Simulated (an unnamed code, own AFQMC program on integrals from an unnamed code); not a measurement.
# The ruthenium atom (quintet): quantum Monte Carlo beside coupled cluster, def2-TZVP

How near does AFQMC come to the top of the ladder for the ruthenium atom (quintet)?

Method: def2-TZVP, frozen cores; program: unnamed code, Gaussian basis, and an in-house AFQMC program on its integrals; all values are calculated.

To be run: PBE (unrestricted); CCSD(T) on UHF; CCSDT(Q) on UHF; r2SCAN (unrestricted); PBE0 (unrestricted); B3LYP (unrestricted); wB97M-V (unrestricted); B2PLYP (unrestricted); Phaseless AFQMC, CISD trial on UHF; Phaseless AFQMC, single-determinant trial on UHF; Free-projection AFQMC, CISD trial on UHF.

### 1 The atom

A free atom, in its lowest state of this spin that the program finds. No spin-orbit coupling is included. Elements past krypton take def2 core potentials.

1 atom, charge 0, spin multiplicity 5.

### 2 PBE (unrestricted)

File in.yaml:

```yaml
crystal:
  periodic: [false, false, false]
  atoms:
    - {symbol: Ru, position_ang: [0.000000, 0.000000, 0.000000]}
basis:
  gaussian: {orbitals: def2-TZVP}
magnetization: {spin_polarized: true, initial_magnetization: 4}
hamiltonian: {xc: {name: PBE}}
output: {orbitals: {seedname: orbitals}}
```

Started as:

```console
$ dft run in.yaml --threads 1 --pin off --events-out ev --progress --plain --max-ram 5120MiB --backend cpu
```

The log of the run:

```text
Functional definition: PBE
  name "PBE"
  cite "Perdew, Burke & Ernzerhof, Phys. Rev. Lett. 77, 3865 (1996) doi:10.1103/PhysRevLett.77.3865"
  parent pbe
  parameter kappa = 0.804
  parameter beta = 0.06672455060314922
  exchange = pbe_x(kappa = kappa, mu = beta*pi^2/3)
  correlation = pbe_c(beta = beta)
330 factors; their error is unknown
mean field evaluation 1: about -2577.0407 eV, gradient 2.5e1 eV
mean field evaluation 2: about -2568.0566 eV, gradient 5.3e1 eV
mean field evaluation 4: about -2579.4413 eV, gradient 7.1e0 eV
mean field evaluation 8: about -2580.1096 eV, gradient 2.9e-1 eV
mean field evaluation 16: about -2580.1071 eV, gradient 8.8e-5 eV
mean field evaluation 32: about -2580.1071 eV, gradient 1.4e-3 eV
mean field evaluation 64: about -2579.8644 eV, gradient 1.5e0 eV
mean field evaluation 96: about -2579.9779 eV, gradient 5.7e-1 eV
mean field evaluation 128: about -2579.9435 eV, gradient 1.1e0 eV
mean field evaluation 160: about -2580.1080 eV, gradient 2.9e-3 eV
mean field -2580.10713993 eV, -94.8171885330 hartree, gradient 2.3e-5 eV, S^2 6.000488; 12 other end points of the search recorded, 0 dependent functions left out
reference -2580.10717295 eV, -94.8171897464 hartree; 10, 6 occupied and 30, 34 virtual orbitals, 330 factors
Total energy: -2580.10717295 eV, -94.8171897464 hartree
```

It took 4.3 s on 1 thread of AMD EPYC 7R13 (Zen 3), shared host; peak memory 1.5 GiB.

From the report: ⟨S²⟩ of the determinant 6.000 (pure quintet: 6.00).

### 3 CCSD(T) on UHF

in.yaml: that of step 2 with these lines changed.

```diff
@@ -7,3 +7,2 @@
 magnetization: {spin_polarized: true, initial_magnetization: 4}
-hamiltonian: {xc: {name: PBE}}
-output: {orbitals: {seedname: orbitals}}
+correlation: {method: ccsd_t, electrons: outside_noble_gas, hamiltonian_folder: ham}
```

Started as:

```console
$ dft run in.yaml --threads 1 --pin off --events-out ev --progress --plain --max-ram 15360MiB --backend cuda --devices 0, --max-vram 18GiB
```

The log of the run:

```text
Functional definition: HF
  name "HF"
  cite "Fock, Z. Phys. 61, 126 (1930) doi:10.1007/BF01340294"
  parent pbe
  exchange = exact_x
  correlation = 0
249 factors; integrals over basis functions are off by at most 2.2e-4 eV
mean field evaluation 1: about -2560.2189 eV, gradient 7.5e0 eV
mean field evaluation 2: about -2560.2201 eV, gradient 7.5e0 eV
mean field evaluation 4: about -2560.4938 eV, gradient 7.7e-1 eV
mean field evaluation 8: about -2560.4975 eV, gradient 4.5e-3 eV
mean field evaluation 16: about -2560.4976 eV, gradient 5.9e-3 eV
mean field evaluation 32: about -2560.2069 eV, gradient 9.7e0 eV
mean field evaluation 64: about -2560.4975 eV, gradient 3.8e-3 eV
mean field evaluation 96: about -2560.4975 eV, gradient 9.4e-2 eV
mean field evaluation 128: about -2561.1667 eV, gradient 3.0e-2 eV
mean field evaluation 160: about -2560.4966 eV, gradient 2.8e-1 eV
mean field evaluation 192: about -2560.4975 eV, gradient 8.0e-3 eV
mean field evaluation 224: about -2560.5901 eV, gradient 7.0e0 eV
mean field evaluation 256: about -2557.6047 eV, gradient 3.1e0 eV
mean field evaluation 288: about -2557.6795 eV, gradient 1.2e-1 eV
mean field evaluation 320: about -2557.6053 eV, gradient 3.0e-2 eV
mean field evaluation 352: about -2557.6370 eV, gradient 8.6e0 eV
mean field evaluation 384: about -2557.0999 eV, gradient 4.9e-1 eV
mean field evaluation 416: about -2558.1421 eV, gradient 7.1e-2 eV
mean field evaluation 448: about -2557.3208 eV, gradient 2.7e0 eV
mean field evaluation 480: about -2556.8378 eV, gradient 2.3e-1 eV
mean field evaluation 512: about -2561.1508 eV, gradient 2.9e-1 eV
mean field evaluation 544: about -2560.8657 eV, gradient 1.1e-2 eV
mean field evaluation 576: about -2561.1612 eV, gradient 8.8e-1 eV
mean field evaluation 608: about -2560.4970 eV, gradient 1.4e-1 eV
mean field evaluation 640: about -2560.4972 eV, gradient 1.4e-1 eV
mean field evaluation 672: about -2559.9758 eV, gradient 1.5e0 eV
mean field evaluation 704: about -2558.1368 eV, gradient 1.8e-1 eV
mean field evaluation 736: about -2558.1789 eV, gradient 2.9e-1 eV
mean field evaluation 768: about -2558.1620 eV, gradient 4.1e-1 eV
mean field evaluation 800: about -2558.1426 eV, gradient 2.4e-3 eV
mean field evaluation 832: about -2558.1414 eV, gradient 9.3e-2 eV
mean field evaluation 864: about -2557.9142 eV, gradient 3.4e-2 eV
mean field evaluation 896: about -2558.1414 eV, gradient 4.3e-2 eV
mean field -2561.16676125 eV, -94.1211424546 hartree, gradient 8.5e-6 eV, S^2 6.003094; 22 other end points of the search recorded, 0 dependent functions left out
determinant -2561.16676125 eV, -94.1211424546 hartree, with singles and doubles -2565.03221558 eV, -94.2631952813 hartree
determinant -2560.86567984 eV, -94.1100779172 hartree, with singles and doubles -2564.83998656 eV, -94.2561309951 hartree
determinant -2560.49761242 eV, -94.0965516887 hartree, with singles and doubles -2564.48754202 eV, -94.2431788972 hartree
determinant -2560.49757121 eV, -94.0965501745 hartree, with singles and doubles -2564.48784873 eV, -94.2431901684 hartree
determinant -2560.49749212 eV, -94.0965472677 hartree, with singles and doubles -2564.48844405 eV, -94.2432120460 hartree
determinant -2560.47023284 eV, -94.0955455079 hartree, with singles and doubles -2564.52744185 eV, -94.2446451890 hartree
determinant -2559.98140905 eV, -94.0775815649 hartree, with singles and doubles -2564.11694353 eV, -94.2295596538 hartree
determinant -2558.16816659 eV, -94.0109461334 hartree, with singles and doubles -2561.77911938 eV, -94.1436462009 hartree
determinant -2558.14264009 eV, -94.0100080521 hartree, with singles and doubles -2561.76169928 eV, -94.1430060240 hartree
determinant -2557.91426096 eV, -94.0016152736 hartree, with singles and doubles -2561.64281488 eV, -94.1386371031 hartree
determinant -2557.70381266 eV, -93.9938814415 hartree, with singles and doubles -2561.68060341 eV, -94.1400258059 hartree
determinant -2557.67266160 eV, -93.9927366611 hartree, with singles and doubles -2561.45646099 eV, -94.1317887240 hartree
determinant -2561.16676125 eV, -94.1211424546 hartree, with singles and doubles -2565.03238341 eV, -94.2632014489 hartree
determinant -2560.86567984 eV, -94.1100779172 hartree, with singles and doubles -2564.84247401 eV, -94.2562224072 hartree
determinant -2560.49761242 eV, -94.0965516887 hartree, with singles and doubles -2564.48763526 eV, -94.2431823237 hartree
determinant -2560.49757121 eV, -94.0965501745 hartree, with singles and doubles -2564.48758222 eV, -94.2431803743 hartree
determinant -2560.49749212 eV, -94.0965472677 hartree, with singles and doubles -2564.48747243 eV, -94.2431763399 hartree
determinant -2560.47023284 eV, -94.0955455079 hartree, with singles and doubles -2564.46878771 eV, -94.2424896888 hartree
4 core orbitals not correlated: weight in the atoms' cores, before any rotation towards them, 0.999 or more for the frozen orbitals, at most 0.000 for the correlated occupied ones
reference -2561.16676125 eV, -94.1211424546 hartree; 6, 2 occupied and 30, 34 virtual orbitals, 249 factors
second order -3.69702245 eV of doubles, -0.00000000 eV of singles
cycle   1  -3.86562452 eV  change   -2.4e-6 eV  update   1.3e-6
perturbative correction -0.07812743 eV, -0.0028711300 hartree
Total energy: -2565.11051320 eV, -94.2660726656 hartree
```

It took 6 s on 1 × NVIDIA H100 80GB HBM3 with 1 thread of AMD EPYC 7R13 (Zen 3), shared host; peak host memory 1.5 GiB.

From the report: ⟨S²⟩ of the determinant 6.003 (pure quintet: 6.00); correlation -3.9438 eV; T1 0.011; largest double amplitude 0.03.

This run also writes the integrals to the folder ham.

### 4 CCSDT(Q) on UHF

File in.yaml:

```yaml
crystal:
  periodic: [false, false, false]
  atoms:
    - {symbol: Ru, position_ang: [0.000000, 0.000000, 0.000000]}
basis:
  gaussian: {orbitals: def2-TZVP}
magnetization: {spin_polarized: true, initial_magnetization: 4}
correlation: {method: ccsdt_q, electrons: outside_noble_gas}
```

The command is unchanged.

The log of the run:

```text
Functional definition: HF
  name "HF"
  cite "Fock, Z. Phys. 61, 126 (1930) doi:10.1007/BF01340294"
  parent pbe
  exchange = exact_x
  correlation = 0
356 factors; integrals over basis functions are off by at most 1.5e-7 eV
mean field evaluation 1: about -2560.2189 eV, gradient 7.5e0 eV
mean field evaluation 2: about -2560.2201 eV, gradient 7.5e0 eV
mean field evaluation 4: about -2560.4938 eV, gradient 7.7e-1 eV
mean field evaluation 8: about -2560.4975 eV, gradient 4.5e-3 eV
mean field evaluation 16: about -2560.4976 eV, gradient 5.9e-3 eV
mean field evaluation 32: about -2560.2069 eV, gradient 9.7e0 eV
mean field evaluation 64: about -2560.4976 eV, gradient 2.4e-4 eV
mean field evaluation 96: about -2558.2751 eV, gradient 2.0e1 eV
mean field evaluation 128: about -2560.4976 eV, gradient 6.2e-7 eV
mean field evaluation 160: about -2561.1668 eV, gradient 2.4e-4 eV
mean field evaluation 192: about -2560.4964 eV, gradient 2.8e-1 eV
mean field evaluation 224: about -2561.1668 eV, gradient 8.5e-6 eV
mean field evaluation 256: about -2560.4974 eV, gradient 1.3e-2 eV
mean field evaluation 288: about -2557.9142 eV, gradient 3.3e-2 eV
mean field evaluation 320: about -2557.2168 eV, gradient 8.8e-1 eV
mean field evaluation 352: about -2557.3266 eV, gradient 9.6e0 eV
mean field evaluation 384: about -2557.1891 eV, gradient 2.0e-2 eV
mean field evaluation 416: about -2557.9143 eV, gradient 1.4e-3 eV
mean field evaluation 448: about -2557.6727 eV, gradient 4.2e-3 eV
mean field evaluation 480: about -2557.9907 eV, gradient 8.4e-1 eV
mean field evaluation 512: about -2556.7926 eV, gradient 8.6e0 eV
mean field evaluation 544: about -2556.8386 eV, gradient 2.3e-3 eV
mean field evaluation 576: about -2561.1116 eV, gradient 5.4e-1 eV
mean field evaluation 608: about -2560.6258 eV, gradient 8.0e0 eV
mean field evaluation 640: about -2561.0899 eV, gradient 1.1e0 eV
mean field evaluation 672: about -2560.4969 eV, gradient 1.4e-1 eV
mean field evaluation 704: about -2560.4974 eV, gradient 1.2e-2 eV
mean field evaluation 736: about -2559.9783 eV, gradient 6.8e-1 eV
mean field evaluation 768: about -2558.1711 eV, gradient 4.7e-1 eV
mean field evaluation 800: about -2558.1701 eV, gradient 4.8e-1 eV
mean field evaluation 832: about -2558.1682 eV, gradient 4.1e-4 eV
mean field evaluation 864: about -2558.1662 eV, gradient 8.7e-2 eV
mean field evaluation 896: about -2557.9365 eV, gradient 1.7e-1 eV
mean field evaluation 928: about -2560.4702 eV, gradient 1.4e-3 eV
mean field -2561.16676154 eV, -94.1211424656 hartree, gradient 8.5e-6 eV, S^2 6.003094; 22 other end points of the search recorded, 0 dependent functions left out
determinant -2561.16676154 eV, -94.1211424656 hartree, with singles and doubles -2565.03221398 eV, -94.2631952226 hartree
determinant -2560.86568014 eV, -94.1100779280 hartree, with singles and doubles -2564.83998472 eV, -94.2561309276 hartree
determinant -2560.49761291 eV, -94.0965517068 hartree, with singles and doubles -2564.48754935 eV, -94.2431791664 hartree
determinant -2560.49757171 eV, -94.0965501927 hartree, with singles and doubles -2564.48785611 eV, -94.2431904399 hartree
determinant -2560.49749261 eV, -94.0965472859 hartree, with singles and doubles -2564.48845165 eV, -94.2432123255 hartree
determinant -2560.47023318 eV, -94.0955455204 hartree, with singles and doubles -2564.52744359 eV, -94.2446452529 hartree
determinant -2559.98140935 eV, -94.0775815758 hartree, with singles and doubles -2564.11694079 eV, -94.2295595531 hartree
determinant -2558.16817585 eV, -94.0109464739 hartree, with singles and doubles -2561.77912808 eV, -94.1436465208 hartree
determinant -2558.14264859 eV, -94.0100083643 hartree, with singles and doubles -2561.76380088 eV, -94.1430832565 hartree
determinant -2557.91426990 eV, -94.0016156021 hartree, with singles and doubles -2561.64282183 eV, -94.1386373585 hartree
determinant -2557.70381329 eV, -93.9938814643 hartree, with singles and doubles -2561.68061084 eV, -94.1400260788 hartree
determinant -2557.67266841 eV, -93.9927369111 hartree, with singles and doubles -2561.45646650 eV, -94.1317889263 hartree
determinant -2561.16676154 eV, -94.1211424656 hartree, with singles and doubles -2565.03238187 eV, -94.2632013922 hartree
determinant -2560.86568014 eV, -94.1100779280 hartree, with singles and doubles -2564.84247221 eV, -94.2562223410 hartree
determinant -2560.49761291 eV, -94.0965517068 hartree, with singles and doubles -2564.48764285 eV, -94.2431826025 hartree
determinant -2560.49757171 eV, -94.0965501927 hartree, with singles and doubles -2564.48758959 eV, -94.2431806454 hartree
determinant -2560.49749261 eV, -94.0965472859 hartree, with singles and doubles -2564.48747991 eV, -94.2431766145 hartree
determinant -2560.47023318 eV, -94.0955455204 hartree, with singles and doubles -2564.46879588 eV, -94.2424899891 hartree
4 core orbitals not correlated: weight in the atoms' cores, before any rotation towards them, 0.999 or more for the frozen orbitals, at most 0.000 for the correlated occupied ones
reference -2561.16676154 eV, -94.1211424656 hartree; 6, 2 occupied and 30, 34 virtual orbitals, 356 factors
second order -3.69702240 eV of doubles, -0.00000000 eV of singles
cycle   1  -3.80501146 eV  change   -1.1e-1 eV  update   4.4e-2
cycle   2  -3.92567445 eV  change   -1.2e-1 eV  update   2.2e-2
cycle   3  -3.95656738 eV  change   -3.1e-2 eV  update   1.0e-2
cycle   4  -3.95171900 eV  change    4.8e-3 eV  update   3.3e-3
cycle   5  -3.95109730 eV  change    6.2e-4 eV  update   1.5e-3
cycle   6  -3.95266431 eV  change   -1.6e-3 eV  update   5.9e-4
cycle   7  -3.95337783 eV  change   -7.1e-4 eV  update   2.6e-4
cycle   8  -3.95319277 eV  change    1.9e-4 eV  update   9.8e-5
cycle   9  -3.95316445 eV  change    2.8e-5 eV  update   4.0e-5
cycle  10  -3.95315921 eV  change    5.2e-6 eV  update   2.2e-5
cycle  11  -3.95318609 eV  change   -2.7e-5 eV  update   9.8e-6
cycle  12  -3.95318524 eV  change    8.5e-7 eV  update   3.1e-6
cycle  13  -3.95318587 eV  change   -6.3e-7 eV  update   1.5e-6
cycle  14  -3.95318672 eV  change   -8.6e-7 eV  update   6.4e-7
perturbative correction -0.00434135 eV, -0.0001595418 hartree
Total energy: -2565.12428962 eV, -94.2665789400 hartree
```

It took 6.5 s on 1 × NVIDIA H100 80GB HBM3 with 1 thread of AMD EPYC 7R13 (Zen 3), shared host; peak host memory 1.5 GiB.

From the report: ⟨S²⟩ of the determinant 6.003 (pure quintet: 6.00); correlation -3.9575 eV; T1 0.011; largest double amplitude 0.04.

### 5 r2SCAN (unrestricted)

in.yaml: that of step 4 with these lines changed.

```diff
@@ -7,2 +7,2 @@
 magnetization: {spin_polarized: true, initial_magnetization: 4}
-correlation: {method: ccsdt_q, electrons: outside_noble_gas}
+hamiltonian: {xc: {name: r2SCAN}}
```

Started as:

```console
$ dft run in.yaml --threads 1 --pin off --events-out ev --progress --plain --max-ram 5120MiB --backend cpu
```

The log of the run:

```text
Functional definition: r2SCAN
  name "r2SCAN"
  cite "Furness, Kaplan, Ning, Perdew & Sun, J. Phys. Chem. Lett. 11, 8208 (2020) doi:10.1021/acs.jpclett.0c02405"
  cite "Furness, Kaplan, Ning, Perdew & Sun, J. Phys. Chem. Lett. 11, 9248 (2020) doi:10.1021/acs.jpclett.0c03077"
  parent r2scan
  parameter k0 = 0.174
  parameter k1 = 0.065
  parameter a1 = 4.9479
  exchange = r2scan_x(k0 = k0, k1 = k1, a1 = a1)
  correlation = r2scan_c
330 factors; their error is unknown
mean field evaluation 1: about -2577.4014 eV, gradient 2.5e1 eV
mean field evaluation 2: about -2570.1947 eV, gradient 5.0e1 eV
mean field evaluation 4: about -2580.6271 eV, gradient 1.1e0 eV
mean field evaluation 8: about -2580.6527 eV, gradient 5.8e-2 eV
mean field evaluation 16: about -2580.6528 eV, gradient 5.6e-5 eV
mean field evaluation 32: about -2580.6528 eV, gradient 8.0e-6 eV
mean field evaluation 64: about -2578.5316 eV, gradient 1.6e1 eV
mean field evaluation 96: about -2580.3708 eV, gradient 2.0e0 eV
mean field evaluation 128: about -2580.0682 eV, gradient 6.1e0 eV
mean field evaluation 160: about -2580.6533 eV, gradient 3.9e-1 eV
mean field evaluation 192: about -2580.6475 eV, gradient 1.1e0 eV
mean field evaluation 224: about -2580.6539 eV, gradient 8.0e-2 eV
mean field -2580.65281324 eV, -94.8372416572 hartree, gradient 1.0e-5 eV, S^2 6.000938; 26 other end points of the search recorded, 0 dependent functions left out
reference -2580.65283073 eV, -94.8372423001 hartree; 10, 6 occupied and 30, 34 virtual orbitals, 330 factors
Total energy: -2580.65283073 eV, -94.8372423001 hartree
```

Wall time 13 s (1 thread of AMD EPYC 7R13 (Zen 3), shared host); peak memory 1.5 GiB.

From the report: ⟨S²⟩ of the determinant 6.001 (pure quintet: 6.00).

### 6 PBE0 (unrestricted)

in.yaml: that of step 5 with these lines changed.

```diff
@@ -7,2 +7,3 @@
 magnetization: {spin_polarized: true, initial_magnetization: 4}
-hamiltonian: {xc: {name: r2SCAN}}
+hamiltonian: {xc: {name: PBE0}}
+output: {orbitals: {seedname: orbitals}}
```

Same command.

The log of the run:

```text
Functional definition: PBE0
  name "PBE0"
  cite "Adamo & Barone, J. Chem. Phys. 110, 6158 (1999) doi:10.1063/1.478522"
  cite "Perdew, Burke & Ernzerhof, Phys. Rev. Lett. 77, 3865 (1996) doi:10.1103/PhysRevLett.77.3865"
  parent pbe
  parameter a = 0.25
  parameter kappa = 0.804
  parameter beta = 0.06672455060314922
  exchange = (1 - a)*pbe_x(kappa = kappa, mu = beta*pi^2/3) + a*exact_x
  correlation = pbe_c(beta = beta)
393 factors; their error is unknown
mean field evaluation 1: about -2576.9234 eV, gradient 2.2e1 eV
mean field evaluation 2: about -2572.0979 eV, gradient 4.1e1 eV
mean field evaluation 4: about -2578.9138 eV, gradient 1.6e0 eV
mean field evaluation 8: about -2579.3944 eV, gradient 6.7e-1 eV
mean field evaluation 16: about -2579.4824 eV, gradient 2.4e-5 eV
mean field evaluation 32: about -2579.4614 eV, gradient 2.1e0 eV
mean field -2579.48235347 eV, -94.7942280541 hartree, gradient 2.5e-5 eV, S^2 6.000906; 6 other end points of the search recorded, 0 dependent functions left out
reference -2579.48237766 eV, -94.7942289430 hartree; 10, 6 occupied and 30, 34 virtual orbitals, 393 factors
Total energy: -2579.48237766 eV, -94.7942289430 hartree
```

It took 1 s on 1 thread of AMD EPYC 7R13 (Zen 3), shared host; peak memory 1.5 GiB.

From the report: ⟨S²⟩ of the determinant 6.001 (pure quintet: 6.00).

### 7 B3LYP (unrestricted)

in.yaml: that of step 6 with these lines changed.

```diff
@@ -7,3 +7,2 @@
 magnetization: {spin_polarized: true, initial_magnetization: 4}
-hamiltonian: {xc: {name: PBE0}}
-output: {orbitals: {seedname: orbitals}}
+hamiltonian: {xc: {name: B3LYP}}
```

Same command.

The log of the run:

```text
Functional definition: B3LYP
  name "B3LYP"
  cite "Stephens, Devlin, Chabalowski & Frisch, J. Phys. Chem. 98, 11623 (1994) doi:10.1021/j100096a001"
  cite "Becke, Phys. Rev. A 38, 3098 (1988) doi:10.1103/PhysRevA.38.3098"
  cite "Lee, Yang & Parr, Phys. Rev. B 37, 785 (1988) doi:10.1103/PhysRevB.37.785"
  cite "Vosko, Wilk & Nusair, Can. J. Phys. 58, 1200 (1980) doi:10.1139/p80-159"
  parameter a0 = 0.2
  parameter ax = 0.72
  parameter ac = 0.81
  exchange = (1 - a0 - ax)*slater_x + ax*b88_x + a0*exact_x
  correlation = (1 - ac)*vwn_rpa_c + ac*lyp_c
378 factors; their error is unknown
mean field evaluation 1: about -2577.9932 eV, gradient 2.3e1 eV
mean field evaluation 2: about -2571.8933 eV, gradient 4.5e1 eV
mean field evaluation 4: about -2580.1390 eV, gradient 1.3e0 eV
mean field evaluation 8: about -2580.5363 eV, gradient 1.2e0 eV
mean field evaluation 16: about -2580.6903 eV, gradient 5.8e-2 eV
mean field evaluation 32: about -2580.1605 eV, gradient 2.8e0 eV
mean field -2580.69034550 eV, -94.8386209422 hartree, gradient 8.9e-6 eV, S^2 6.001147; 5 other end points of the search recorded, 0 dependent functions left out
reference -2580.69049475 eV, -94.8386264272 hartree; 10, 6 occupied and 30, 34 virtual orbitals, 378 factors
Total energy: -2580.69049475 eV, -94.8386264272 hartree
```

Wall time 1.5 s (1 thread of AMD EPYC 7R13 (Zen 3), shared host); peak memory 1.5 GiB.

From the report: ⟨S²⟩ of the determinant 6.001 (pure quintet: 6.00).

(Part 1 of 2 ends here.)
